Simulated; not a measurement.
# Ga2O3: levels of theory, part 2 of 4

Aim: for Ga2O3, compare levels of theory; the runs are relaxing cell and atoms, dielectric response, single point and GW levels.

DFT PBEsol, scalar-relativistic, plane waves, PAW, and further levels as typed in the inputs.

## (4) Single point: r2SCAN

It takes the final geometry of step 2.

input.yaml reads:

```yaml
crystal:
  lattice:
    - [6.1382649361, -1.5237530466, 0.0079175456]
    - [6.1382649361, 1.5237530466, 0.0079175456]
    - [-1.3857853595, 0.0, 5.6429613891]
  atoms:
    - { symbol: Ga, position: [0.0904906082, 0.0904906082, 0.7952865045] }
    - { symbol: Ga, position: [0.9095093918, 0.9095093918, 0.2047134955] }
    - { symbol: Ga, position: [0.6587629509, 0.6587629509, 0.3144563803] }
    - { symbol: Ga, position: [0.3412370491, 0.3412370491, 0.6855436197] }
    - { symbol: O, position: [0.1652458396, 0.1652458396, 0.1095473116] }
    - { symbol: O, position: [0.8347541604, 0.8347541604, 0.8904526884] }
    - { symbol: O, position: [0.1732306927, 0.1732306927, 0.5627647] }
    - { symbol: O, position: [0.8267693073, 0.8267693073, 0.4372353] }
    - { symbol: O, position: [0.496262944, 0.496262944, 0.2559591814] }
    - { symbol: O, position: [0.503737056, 0.503737056, 0.7440408186] }
scf:
  occupations: { method: fixed }
output:
  forces: false
  stress: false
  eigenvalues: true
kpoints:
  mp_grid: { grid: [6, 6, 4] }
  band_path:
    path:
      - [[0.0, 0.0, 0.0], [-0.26632432, 0.26632432, 0.0]]
      - [[-0.73367568, -0.26632432, 0.0], [-0.5, -0.5, 0.0], [0.0, 0.0, 0.0], [-0.5, -0.5, 0.5], [-0.74185794, -0.25814206, 0.5]]
      - [[-0.25814206, 0.25814206, 0.5], [0.0, 0.0, 0.5], [0.0, 0.0, 0.0]]
      - [[-0.5, 0.0, 0.5], [0.0, 0.0, 0.0], [-0.5, 0.0, 0.0]]
    npoints: 8
hamiltonian:
  xc: r2scan
```

On the command line:

```console
> dft run input.yaml --threads 4 --pin off --max-ram 12288MiB --backend cpu --events-out ev --progress --plain --runs-dir out
```

Output:

```text
Warning: RAYON_NUM_THREADS=4 ignored (pool sized by the plan → 4); use --threads N
basis.fft_grid_basis auto: the FFT boxes are laid along the combinations [[1, -1, 0], [0, 1, 0], [0, 0, 1]] of the cell's own vectors, 3.048, 6.325 and 5.811 Å long. The dense box has 24×48×45 points. Along the cell's own vectors, as sized, it would have 48×48×45, 2.00 times as many. Of the 4 symmetry operations that the crystal satisfies within crystal.symmetry.tolerance (time reversal apart; of a slab, those that keep its plane) the dense box along the cell's own vectors carries 4, and the one as laid loses 2 of those. basis.fft_grid_basis: typed keeps the cell's own vectors: state it where this run's energies or levels are differenced outside the engine with another run's, or held beside a run that keeps those vectors.
Engine: dft, x86_64-unknown-linux-gnu
Pseudopotentials: kind: paw
Pseudopotential: Ga, paw, valence charge 13, recommended cutoff 500 eV (meta_gga), Ga.paw
Pseudopotential: O, paw, valence charge 6, recommended cutoff 500 eV (meta_gga), O.paw
Functional definition: r2SCAN
  parameter k0 = 0.174
  parameter k1 = 0.065
  parameter a1 = 4.9479
  exchange = r2scan_x(k0 = k0, k1 = k1, a1 = a1)
  correlation = r2scan_c
Crystal: 10 atoms, lattice volume = 105.593 Å³
Basis set: ecut = 500 eV, 2679 PW (Γ), FFT grids on a1−a2, a2, a3, exchange–correlation on 96×192×180 points (64 copies of the dense FFT grid, shifted against one another)
Bands: 54, of which v1, the nominal top of the filled ones, is band 44 counted from 1 (43 counted from 0)
Symmetry: 4 space group operations
Space group: C2/m (ITA 12), of the structure as read, at distance tolerance 4.7e-5 Å
k-points: 47 of 144
Non-local potential: Ga, projectors of the file, l = 0: 2, l = 1: 2, l = 2: 3, l = 3: 1
Non-local potential: O, projectors of the file, l = 0: 2, l = 1: 2, l = 2: 1
PAW form: soft (Blöchl's): semilocal exchange-correlation on the pseudo side does not see the compensation charge
PAW frozen core: Ga, regenerated for the run's functional (the file was generated under x = pbe(κ = 0.804, μ = 0.2195149727645171), c = pbe(β = 0.06672455060314922))
PAW frozen core: O, regenerated for the run's functional (the file was generated under x = pbe(κ = 0.804, μ = 0.2195149727645171), c = pbe(β = 0.06672455060314922))
PAW one-centre angular grid: Ga, 590 points (default); XC on 160 Gauss nodes
PAW one-centre angular grid: O, 302 points (default); XC on 160 Gauss nodes
Initial density: superposition of atomic densities (neutral atoms: chi_scale 0, normalization atom), corrected by the library's trained network
Initial wavefunctions: pseudopotential atomic-orbital guess
Functional: x = r2scan, c = r2scan; τ floored in thin density (d = 2e-4 eV/Å³)
SCF iter   1: F=—  HF=-18577.674766 eV  |F-HF|=—  |Δ(HF+E_count)|=         —  Δρ=1.36e-2  dr2=8.65e-2  dr2_τ=3.90e-1  ethr=1.77e-3  ⟨swp⟩=4.9  Hψ=8094  notcnv=0  defer=372
preconditioner: auto → Resta (q_TF=auto, 2.647 Å⁻¹)  ε∞=4.2  [insulator: Δε(μ)=2.999 eV  Ē_g=18.895 eV  n_scr=34 (ndim 8)  ℏωp=33.9 eV  f_vac=0.015  ε∞_Penn≈4.2]
SCF iter   2: F=—  HF=-18577.838256 eV  |F-HF|=—  |Δ(HF+E_count)|=   1.63e-1  Δρ=6.69e-3  dr2=2.58e-2  dr2_τ=1.00e-3  ethr=9.83e-5  ⟨swp⟩=3.0  Hψ=5197  notcnv=0  defer=376
SCF iter   3: F=—  HF=-18577.837909 eV  |F-HF|=—  |Δ(HF+E_count)|=   3.46e-4  Δρ=3.45e-3  dr2=4.27e-3  dr2_τ=4.92e-4  ethr=2.93e-5  ⟨swp⟩=3.0  Hψ=4389  notcnv=0  defer=376
SCF iter   4: F=—  HF=-18577.837462 eV  |F-HF|=—  |Δ(HF+E_count)|=   4.47e-4  Δρ=5.02e-4  dr2=1.87e-4  dr2_τ=5.86e-5  ethr=4.85e-6  ⟨swp⟩=2.0  Hψ=4231  notcnv=0  defer=376
SCF iter   5: F=—  HF=-18577.837521 eV  |F-HF|=—  |Δ(HF+E_count)|=   5.92e-5  Δρ=1.56e-4  dr2=1.35e-5  dr2_τ=1.88e-6  ethr=2.13e-7  ⟨swp⟩=2.0  Hψ=3560  notcnv=0  defer=230
SCF iter   6: F=—  HF=-18577.837540 eV  |F-HF|=—  |Δ(HF+E_count)|=   1.88e-5  Δρ=5.41e-5  dr2=2.41e-6  dr2_τ=3.30e-7  ethr=1.54e-8  ⟨swp⟩=2.0  Hψ=4419  notcnv=0  defer=190
SCF iter   7: F=—  HF=-18577.837539 eV  |F-HF|=—  |Δ(HF+E_count)|=   6.55e-7  Δρ=1.34e-5  dr2=1.69e-7  dr2_τ=1.21e-8  ethr=2.73e-9  ⟨swp⟩=2.0  Hψ=4377  notcnv=0  defer=190
SCF iter   8: F=-18577.837539 eV  HF=-18577.837539 eV  |F-HF|=1.63e-8  |Δ(HF+E_count)|=   1.21e-7  Δρ=5.09e-6  dr2=2.78e-8  dr2_τ=1.65e-9  ethr=1.14e-10  ⟨swp⟩=10.3  Hψ=9922  notcnv=0
SCF 1 converged in 8 iterations: F = -18577.837539 eV  dr2 = 2.78e-8
NSCF: frozen V_eff on 76 k-points
SCF converged after 8 iterations
Free energy (F): -18577.837539 eV
Harris-Foulkes:  -18577.837539 eV  (|F-HF|=1.63e-8)
Internal energy: -18577.837539 eV  (E = F + TS)
E sigma→0 (E₀):  -18577.837539 eV
Fermi energy:    7.609401 eV
--- Per-component energies (eV) ---
  E_band       = -164.468611
  E_kinetic    = 1523.337869
  E_local      = -9140.849675  (includes V_loc(G=0)·N_el)
  E_nonlocal   = 2029.373841
  E_hartree    = 4113.417798
  E_xc         = -683.495755
  E_vxc        = -862.592431  (∫ρ·V_xc dr)
  E_paw        = -9017.071313  (= ΣΔE_a)
  E_vpaw       = -1992.299477  (= ΣTr[D̂ρ^β])
  E_aug_tail   = 0.006081  (compensation charges beyond the density's cutoff)
  E_vtau       = 51.713243  (kinetic-family band-sum trace: ∫τ·v_τ [+ j·A + Jᵃ·Aᵃ] dr)
  E_ewald      = -7399.752460
  E_core_change = -2.803925  (= ΣΔE_core)
  E_smearing   = -0.000000  (= −TS)
  E_closure    = -0.000000  (closes the sum)
  Σ components = -18577.837539   (vs F -18577.837539, Δ=0.00e0)
--- Band table (eV; the first three rows and the last of 47) ---
  k-point 0: bands = ["-12.1531", "-11.0328", "-11.0178", "-10.8806", "-10.4357", "-10.4220", "-5.6146", "-5.5673", "-5.5622", "-5.5007", "-5.4146", "-5.3944", "-5.3944", "-5.3683", "-5.3192", "-5.1941", "-5.1697", "-5.1671", "-5.1563", "-5.1532", "-5.1284", "-5.1267", "-5.0746", "-4.9870", "-4.8574", "-4.8138", "0.6853", "1.7446", "2.8758", "3.4573", "4.0967", "4.9816", "5.0588", "5.4465", "5.6667", "5.7607", "5.9908", "6.0621", "6.6920", "6.9481", "6.9573", "7.1353", "7.3405", "7.5980", "10.5955", "13.9704", "15.0003", "15.0952", "16.1567", "17.1193", "17.7969", "17.8785", "19.6389", "20.9015"]
  k-point 1: bands = ["-12.0496", "-11.2226", "-11.0204", "-10.8040", "-10.5034", "-10.3738", "-5.5968", "-5.5699", "-5.5642", "-5.4971", "-5.4788", "-5.4010", "-5.3998", "-5.3751", "-5.3169", "-5.1952", "-5.1912", "-5.1885", "-5.1851", "-5.1444", "-5.1259", "-5.1009", "-5.0725", "-4.9528", "-4.9522", "-4.6407", "0.9574", "2.0210", "2.5826", "3.4992", "4.2401", "4.9856", "5.2551", "5.2901", "5.6211", "5.6304", "5.8136", "6.0583", "6.4220", "6.7449", "6.9749", "7.0752", "7.1450", "7.3609", "11.5041", "14.1239", "14.8319", "15.2240", "15.9812", "16.8941", "17.7390", "18.2425", "20.1372", "20.8550"]
  k-point 2: bands = ["-11.8880", "-11.4409", "-11.0283", "-10.7429", "-10.5301", "-10.3750", "-5.5713", "-5.5669", "-5.5609", "-5.5496", "-5.4734", "-5.4660", "-5.3832", "-5.3514", "-5.3228", "-5.2085", "-5.2073", "-5.2035", "-5.1731", "-5.1716", "-5.1241", "-5.0711", "-5.0684", "-4.9971", "-4.9212", "-4.5449", "1.5783", "1.7879", "2.6063", "3.3820", "4.4633", "4.9358", "5.0927", "5.3849", "5.6075", "5.6168", "5.7280", "6.0958", "6.1109", "6.2129", "6.9583", "6.9901", "7.1443", "7.3174", "12.9820", "13.1026", "15.0455", "15.5555", "16.0906", "16.1448", "18.3066", "18.3676", "20.1406", "20.2398"]
  k-point 46: bands = ["-11.7590", "-11.3657", "-11.1971", "-10.8483", "-10.5726", "-10.3040", "-5.5998", "-5.5772", "-5.5752", "-5.5617", "-5.4982", "-5.4970", "-5.3762", "-5.3668", "-5.3468", "-5.3130", "-5.2083", "-5.2066", "-5.1897", "-5.1864", "-5.1221", "-5.1054", "-5.0692", "-5.0323", "-4.5789", "-4.4093", "1.9710", "2.2551", "2.4704", "3.0141", "4.0250", "4.4774", "4.7048", "4.9500", "5.2312", "5.4442", "5.8249", "6.3986", "6.7496", "6.9199", "6.9905", "7.0293", "7.0301", "7.6094", "13.4141", "13.5457", "14.5375", "14.8563", "15.3258", "15.9145", "18.1998", "18.6893", "20.2164", "20.5791"]
```

Run time: 10 s. Hardware: 4 threads of Intel Xeon Platinum 8488C (Sapphire Rapids), shared host; peak memory 0.86 GiB.

From bands.tsv, the levels nearest the Fermi level at the path's corners, in eV from the Fermi level:

```
point  band 41  band 42  band 43  band 44  band 45  band 46  band 47
    Γ    -0.65    -0.47    -0.27    -0.01     2.99     6.36     7.39
    C    -0.83    -0.73    -0.47    -0.14     6.49     7.21     7.67
   C2    -0.83    -0.73    -0.47    -0.14     6.49     7.21     7.67
   Y2    -0.66    -0.65    -0.40    -0.16     5.15     5.41     6.50
    Γ    -0.65    -0.47    -0.27    -0.01     2.99     6.36     7.39
   M2    -0.62    -0.58    -0.58     0.00     5.80     5.94     6.93
    D    -1.13    -0.90    -0.86    -0.63     7.66     7.74     8.40
   D2    -1.13    -0.90    -0.86    -0.63     7.66     7.74     8.40
    A    -0.65    -0.62    -0.47    -0.29     5.37     5.49     7.44
    Γ    -0.65    -0.47    -0.27    -0.01     2.99     6.36     7.39
   L2    -1.10    -1.06    -0.73    -0.66     7.63     7.67     8.57
    Γ    -0.65    -0.47    -0.27    -0.01     2.99     6.36     7.39
   V2    -0.73    -0.70    -0.45    -0.14     6.35     7.28     7.98
```

(Continued in part 3 of 4.)
